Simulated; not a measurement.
# AsHF (doublet): PBE, BLYP, r2SCAN, B97M-V, PBE0, B3LYP, wB97M-V, B2PLYP over vertical spin and charge gaps, def2-QZVPP

Aim: run AsHF (doublet) with these functionals over vertical spin and charge gaps, and hold them against the top wave-function level at the same points.

The runs use an electronic-structure code, Gaussian basis; def2-QZVPP, all electrons in the functionals, frozen cores in the correlation of double hybrids and RPA.

The runs, in order: PBE, BLYP, r2SCAN, B97M-V, PBE0, B3LYP, wB97M-V, B2PLYP, at charge 0, doublet; charge 0, quartet; charge 1, singlet; charge 1, triplet.

8 further runs of the same task are left out: 8 set aside as unsound or not needed.

## 1. What is computed

The geometry is a PBE0/def2-TZVP stationary point (not a proven minimum). No spin-orbit coupling is included. The filled d shell of As may be among the frozen orbitals whatever the setting's name suggests; the logs give the count.

3 atoms, charge 0, spin multiplicity 2.

Atoms are counted from 1 here; the program's logs count them from 0.

Bond lengths: F1–As2 1.747 Å, As2–H3 1.536 Å. Angles: F1–As2–H3 94.2°.

No dispersion term is added; B97M-V, wB97M-V hold VV10 nonlocal correlation. B3LYP takes the VWN-RPA correlation.

The geometry shown and the zero of energy belong to the point charge 0, doublet. The yardstick, RCCSD(T), and other wave-function levels (R restricted, U unrestricted, valence and pair active spaces) come from earlier runs.

## 2. PBE, charge 0, doublet

The input, in.yaml:

```yaml
crystal:
  periodic: [false, false, false]
  atoms:
    - {symbol: F, position_ang: [0.000000, 0.035750, 1.398258]}
    - {symbol: As, position_ang: [0.000000, -0.029211, -0.347620]}
    - {symbol: H, position_ang: [0.000000, 1.497425, -0.516293]}
basis:
  gaussian: {orbitals: "def2-QZVPP.json"}
magnetization: {spin_polarized: true, initial_magnetization: 1}
hamiltonian: {xc: {name: PBE}}
output: {orbitals: {seedname: orbitals}}
```

On the command line:

```sh
> dft run in.yaml --threads 1 --pin off --events-out ev --progress --plain --max-ram 2393MiB
```

The program printed, shortened:

```text
Functional definition: PBE
  name "PBE"
  cite "Perdew, Burke & Ernzerhof, Phys. Rev. Lett. 77, 3865 (1996) doi:10.1103/PhysRevLett.77.3865"
  parent pbe
[...]
740 factors; their error is unknown
[...]
mean field -63565.14094509 eV, -2335.9758437319 hartree, gradient 2.3e-5 eV, S^2 0.753038; 0 other end points of the search recorded, 0 dependent functions left out
reference -63565.14097748 eV, -2335.9758449222 hartree; 22, 21 occupied and 154, 155 virtual orbitals, 740 factors
Total energy: -63565.14097748 eV, -2335.9758449222 hartree
```

Wall time 4.2 s (1 thread of Arm Neoverse V1, shared host).

From the report: ⟨S²⟩ of the determinant 0.753 (pure doublet: 0.75).

## 3. PBE, charge 0, quartet

in.yaml: that of step 2 with these lines changed.

```diff
@@ -8,3 +8,3 @@
   gaussian: {orbitals: "def2-QZVPP.json"}
-magnetization: {spin_polarized: true, initial_magnetization: 1}
+magnetization: {spin_polarized: true, initial_magnetization: 3}
 hamiltonian: {xc: {name: PBE}}
```

The command is unchanged.

The program printed, shortened:

```text
Functional definition: PBE
  name "PBE"
  cite "Perdew, Burke & Ernzerhof, Phys. Rev. Lett. 77, 3865 (1996) doi:10.1103/PhysRevLett.77.3865"
  parent pbe
[...]
740 factors; their error is unknown
[...]
mean field -63560.36588607 eV, -2335.8003635495 hartree, gradient 3.6e-5 eV, S^2 3.752301; 1 other end points of the search recorded, 0 dependent functions left out
reference -63560.36592423 eV, -2335.8003649521 hartree; 23, 20 occupied and 153, 156 virtual orbitals, 740 factors
Total energy: -63560.36592423 eV, -2335.8003649521 hartree
```

Wall time 7 s (1 thread of Arm Neoverse V1, shared host).

From the report: ⟨S²⟩ of the determinant 3.752 (pure quartet: 3.75).

From charge 0, doublet: +4.775 eV.

## 4. PBE, charge 1, singlet

in.yaml: that of step 3 with these lines changed.

```diff
@@ -8,3 +8,4 @@
   gaussian: {orbitals: "def2-QZVPP.json"}
-magnetization: {spin_polarized: true, initial_magnetization: 3}
+total_charge: 1
+magnetization: {spin_polarized: true, initial_magnetization: 0}
 hamiltonian: {xc: {name: PBE}}
```

Same command.

The program printed, shortened:

```text
Functional definition: PBE
  name "PBE"
  cite "Perdew, Burke & Ernzerhof, Phys. Rev. Lett. 77, 3865 (1996) doi:10.1103/PhysRevLett.77.3865"
  parent pbe
[...]
740 factors; their error is unknown
[...]
mean field -63555.90276128 eV, -2335.6363467387 hartree, gradient 2.0e-5 eV, S^2 0.000000; 1 other end points of the search recorded, 0 dependent functions left out
reference -63555.90279293 eV, -2335.6363479019 hartree; 21, 21 occupied and 155, 155 virtual orbitals, 740 factors
Total energy: -63555.90279293 eV, -2335.6363479019 hartree
```

Run time: 5.5 s. Hardware: 1 thread of Arm Neoverse V1, shared host.

From the report: ⟨S²⟩ of the determinant 0.000 (pure singlet: 0.00).

From charge 0, doublet: +9.238 eV.

## 5. PBE, charge 1, triplet

in.yaml: that of step 4 with these lines changed.

```diff
@@ -9,3 +9,3 @@
 total_charge: 1
-magnetization: {spin_polarized: true, initial_magnetization: 0}
+magnetization: {spin_polarized: true, initial_magnetization: 2}
 hamiltonian: {xc: {name: PBE}}
```

Same command.

The program printed, shortened:

```text
Functional definition: PBE
  name "PBE"
  cite "Perdew, Burke & Ernzerhof, Phys. Rev. Lett. 77, 3865 (1996) doi:10.1103/PhysRevLett.77.3865"
  parent pbe
[...]
740 factors; their error is unknown
[...]
mean field -63553.99801452 eV, -2335.5663485864 hartree, gradient 3.2e-5 eV, S^2 2.003298; 0 other end points of the search recorded, 0 dependent functions left out
reference -63553.99805022 eV, -2335.5663498985 hartree; 22, 20 occupied and 154, 156 virtual orbitals, 740 factors
Total energy: -63553.99805022 eV, -2335.5663498985 hartree
```

Run time: 4.3 s. Hardware: 1 thread of Arm Neoverse V1, shared host.

From the report: ⟨S²⟩ of the determinant 2.003 (pure triplet: 2.00).

From charge 0, doublet: +11.143 eV.

## 6. BLYP, charge 0, doublet

in.yaml: that of step 5 with these lines changed.

```diff
@@ -8,5 +8,3 @@
   gaussian: {orbitals: "def2-QZVPP.json"}
-total_charge: 1
-magnetization: {spin_polarized: true, initial_magnetization: 2}
-hamiltonian: {xc: {name: PBE}}
-output: {orbitals: {seedname: orbitals}}
+magnetization: {spin_polarized: true, initial_magnetization: 1}
+hamiltonian: {xc: {name: BLYP}}
```

Launched as before.

The program printed, shortened:

```text
Functional definition: BLYP
  name "BLYP"
  cite "Becke, Phys. Rev. A 38, 3098 (1988) doi:10.1103/PhysRevA.38.3098"
  cite "Lee, Yang & Parr, Phys. Rev. B 37, 785 (1988) doi:10.1103/PhysRevB.37.785"
[...]
740 factors; their error is unknown
[...]
mean field -63578.16044129 eV, -2336.4543013925 hartree, gradient 2.6e-5 eV, S^2 0.752158; 0 other end points of the search recorded, 0 dependent functions left out
reference -63578.16069112 eV, -2336.4543105735 hartree; 22, 21 occupied and 154, 155 virtual orbitals, 740 factors
Total energy: -63578.16069112 eV, -2336.4543105735 hartree
```

Run time: 4.1 s. Hardware: 1 thread of Arm Neoverse V1, shared host.

From the report: ⟨S²⟩ of the determinant 0.752 (pure doublet: 0.75).

## 7. BLYP, charge 0, quartet

in.yaml: that of step 6 with these lines changed.

```diff
@@ -8,3 +8,3 @@
   gaussian: {orbitals: "def2-QZVPP.json"}
-magnetization: {spin_polarized: true, initial_magnetization: 1}
+magnetization: {spin_polarized: true, initial_magnetization: 3}
 hamiltonian: {xc: {name: BLYP}}
```

The command is unchanged.

The program printed, shortened:

```text
Functional definition: BLYP
  name "BLYP"
  cite "Becke, Phys. Rev. A 38, 3098 (1988) doi:10.1103/PhysRevA.38.3098"
  cite "Lee, Yang & Parr, Phys. Rev. B 37, 785 (1988) doi:10.1103/PhysRevB.37.785"
[...]
740 factors; their error is unknown
[...]
mean field -63573.19539671 eV, -2336.2718393694 hartree, gradient 4.2e-5 eV, S^2 3.752318; 1 other end points of the search recorded, 0 dependent functions left out
reference -63573.19565910 eV, -2336.2718490121 hartree; 23, 20 occupied and 153, 156 virtual orbitals, 740 factors
Total energy: -63573.19565910 eV, -2336.2718490121 hartree
```

It took 7 s on 1 thread of Arm Neoverse V1, shared host.

From the report: ⟨S²⟩ of the determinant 3.752 (pure quartet: 3.75).

From charge 0, doublet: +4.965 eV.

## 8. BLYP, charge 1, singlet

in.yaml: that of step 7 with these lines changed.

```diff
@@ -8,3 +8,4 @@
   gaussian: {orbitals: "def2-QZVPP.json"}
-magnetization: {spin_polarized: true, initial_magnetization: 3}
+total_charge: 1
+magnetization: {spin_polarized: true, initial_magnetization: 0}
 hamiltonian: {xc: {name: BLYP}}
```

The command is unchanged.

The program printed, shortened:

```text
Functional definition: BLYP
  name "BLYP"
  cite "Becke, Phys. Rev. A 38, 3098 (1988) doi:10.1103/PhysRevA.38.3098"
  cite "Lee, Yang & Parr, Phys. Rev. B 37, 785 (1988) doi:10.1103/PhysRevB.37.785"
[...]
740 factors; their error is unknown
[...]
mean field -63569.07067424 eV, -2336.1202586146 hartree, gradient 2.0e-5 eV, S^2 0.000000; 1 other end points of the search recorded, 0 dependent functions left out
reference -63569.07092570 eV, -2336.1202678557 hartree; 21, 21 occupied and 155, 155 virtual orbitals, 740 factors
Total energy: -63569.07092570 eV, -2336.1202678557 hartree
```

It took 5.5 s on 1 thread of Arm Neoverse V1, shared host.

From the report: ⟨S²⟩ of the determinant 0.000 (pure singlet: 0.00).

From charge 0, doublet: +9.090 eV.

## 9. BLYP, charge 1, triplet

in.yaml: that of step 8 with these lines changed.

```diff
@@ -9,3 +9,3 @@
 total_charge: 1
-magnetization: {spin_polarized: true, initial_magnetization: 0}
+magnetization: {spin_polarized: true, initial_magnetization: 2}
 hamiltonian: {xc: {name: BLYP}}
```

Launched as before.

The program printed, shortened:

```text
Functional definition: BLYP
  name "BLYP"
  cite "Becke, Phys. Rev. A 38, 3098 (1988) doi:10.1103/PhysRevA.38.3098"
  cite "Lee, Yang & Parr, Phys. Rev. B 37, 785 (1988) doi:10.1103/PhysRevB.37.785"
[...]
740 factors; their error is unknown
[...]
mean field -63567.04922590 eV, -2336.0459717582 hartree, gradient 2.2e-5 eV, S^2 2.003313; 0 other end points of the search recorded, 0 dependent functions left out
reference -63567.04947594 eV, -2336.0459809469 hartree; 22, 20 occupied and 154, 156 virtual orbitals, 740 factors
Total energy: -63567.04947594 eV, -2336.0459809469 hartree
```

Run time: 5 s. Hardware: 1 thread of Arm Neoverse V1, shared host.

From the report: ⟨S²⟩ of the determinant 2.003 (pure triplet: 2.00).

From charge 0, doublet: +11.111 eV.

## 10. r2SCAN, charge 0, doublet

in.yaml: that of step 9 with these lines changed.

```diff
@@ -8,4 +8,3 @@
   gaussian: {orbitals: "def2-QZVPP.json"}
-total_charge: 1
-magnetization: {spin_polarized: true, initial_magnetization: 2}
-hamiltonian: {xc: {name: BLYP}}
+magnetization: {spin_polarized: true, initial_magnetization: 1}
+hamiltonian: {xc: {name: r2SCAN}}
```

Launched as before.

The program printed, shortened:

```text
Functional definition: r2SCAN
  name "r2SCAN"
  cite "Furness, Kaplan, Ning, Perdew & Sun, J. Phys. Chem. Lett. 11, 8208 (2020) doi:10.1021/acs.jpclett.0c02405"
  cite "Furness, Kaplan, Ning, Perdew & Sun, J. Phys. Chem. Lett. 11, 9248 (2020) doi:10.1021/acs.jpclett.0c03077"
  parent r2scan
[...]
740 factors; their error is unknown
[...]
mean field -63575.36206903 eV, -2336.3514631087 hartree, gradient 8.6e-5 eV, S^2 0.756659; 0 other end points of the search recorded, 0 dependent functions left out
reference -63575.36208149 eV, -2336.3514635668 hartree; 22, 21 occupied and 154, 155 virtual orbitals, 740 factors
Total energy: -63575.36208149 eV, -2336.3514635668 hartree
```

Wall time 10 s (1 thread of Arm Neoverse V1, shared host).

From the report: ⟨S²⟩ of the determinant 0.757 (pure doublet: 0.75).

## 11. r2SCAN, charge 0, quartet

in.yaml: that of step 10 with these lines changed.

```diff
@@ -8,3 +8,3 @@
   gaussian: {orbitals: "def2-QZVPP.json"}
-magnetization: {spin_polarized: true, initial_magnetization: 1}
+magnetization: {spin_polarized: true, initial_magnetization: 3}
 hamiltonian: {xc: {name: r2SCAN}}
```

The command is unchanged.

The program printed, shortened:

```text
Functional definition: r2SCAN
  name "r2SCAN"
  cite "Furness, Kaplan, Ning, Perdew & Sun, J. Phys. Chem. Lett. 11, 8208 (2020) doi:10.1021/acs.jpclett.0c02405"
  cite "Furness, Kaplan, Ning, Perdew & Sun, J. Phys. Chem. Lett. 11, 9248 (2020) doi:10.1021/acs.jpclett.0c03077"
  parent r2scan
[...]
740 factors; their error is unknown
[...]
mean field -63570.54706598 eV, -2336.1745150102 hartree, gradient 3.9e-5 eV, S^2 3.754907; 0 other end points of the search recorded, 0 dependent functions left out
reference -63570.54707974 eV, -2336.1745155159 hartree; 23, 20 occupied and 153, 156 virtual orbitals, 740 factors
Total energy: -63570.54707974 eV, -2336.1745155159 hartree
```

Run time: 12 s. Hardware: 1 thread of Arm Neoverse V1, shared host.

From the report: ⟨S²⟩ of the determinant 3.755 (pure quartet: 3.75).

From charge 0, doublet: +4.815 eV.

## 12. r2SCAN, charge 1, singlet

in.yaml: that of step 11 with these lines changed.

```diff
@@ -8,3 +8,4 @@
   gaussian: {orbitals: "def2-QZVPP.json"}
-magnetization: {spin_polarized: true, initial_magnetization: 3}
+total_charge: 1
+magnetization: {spin_polarized: true, initial_magnetization: 0}
 hamiltonian: {xc: {name: r2SCAN}}
```

The command is unchanged.

The program printed, shortened:

```text
Functional definition: r2SCAN
  name "r2SCAN"
  cite "Furness, Kaplan, Ning, Perdew & Sun, J. Phys. Chem. Lett. 11, 8208 (2020) doi:10.1021/acs.jpclett.0c02405"
  cite "Furness, Kaplan, Ning, Perdew & Sun, J. Phys. Chem. Lett. 11, 9248 (2020) doi:10.1021/acs.jpclett.0c03077"
  parent r2scan
[...]
740 factors; their error is unknown
[...]
mean field -63565.85359417 eV, -2336.0020331025 hartree, gradient 2.7e-5 eV, S^2 0.000000; 1 other end points of the search recorded, 0 dependent functions left out
reference -63565.85360478 eV, -2336.0020334927 hartree; 21, 21 occupied and 155, 155 virtual orbitals, 740 factors
Total energy: -63565.85360478 eV, -2336.0020334927 hartree
```

Run time: 13 s. Hardware: 1 thread of Arm Neoverse V1, shared host.

From the report: ⟨S²⟩ of the determinant 0.000 (pure singlet: 0.00).

From charge 0, doublet: +9.508 eV.

## 13. r2SCAN, charge 1, triplet

in.yaml: that of step 12 with these lines changed.

```diff
@@ -9,3 +9,3 @@
 total_charge: 1
-magnetization: {spin_polarized: true, initial_magnetization: 0}
+magnetization: {spin_polarized: true, initial_magnetization: 2}
 hamiltonian: {xc: {name: r2SCAN}}
```

Same command.

The program printed, shortened:

```text
Functional definition: r2SCAN
  name "r2SCAN"
  cite "Furness, Kaplan, Ning, Perdew & Sun, J. Phys. Chem. Lett. 11, 8208 (2020) doi:10.1021/acs.jpclett.0c02405"
  cite "Furness, Kaplan, Ning, Perdew & Sun, J. Phys. Chem. Lett. 11, 9248 (2020) doi:10.1021/acs.jpclett.0c03077"
  parent r2scan
[...]
740 factors; their error is unknown
[...]
mean field -63564.12285451 eV, -2335.9384295932 hartree, gradient 4.3e-5 eV, S^2 2.008018; 0 other end points of the search recorded, 0 dependent functions left out
reference -63564.12286674 eV, -2335.9384300427 hartree; 22, 20 occupied and 154, 156 virtual orbitals, 740 factors
Total energy: -63564.12286674 eV, -2335.9384300427 hartree
```

Wall time 11 s (1 thread of Arm Neoverse V1, shared host).

From the report: ⟨S²⟩ of the determinant 2.008 (pure triplet: 2.00).

From charge 0, doublet: +11.239 eV.

[end of part 1 of 3]
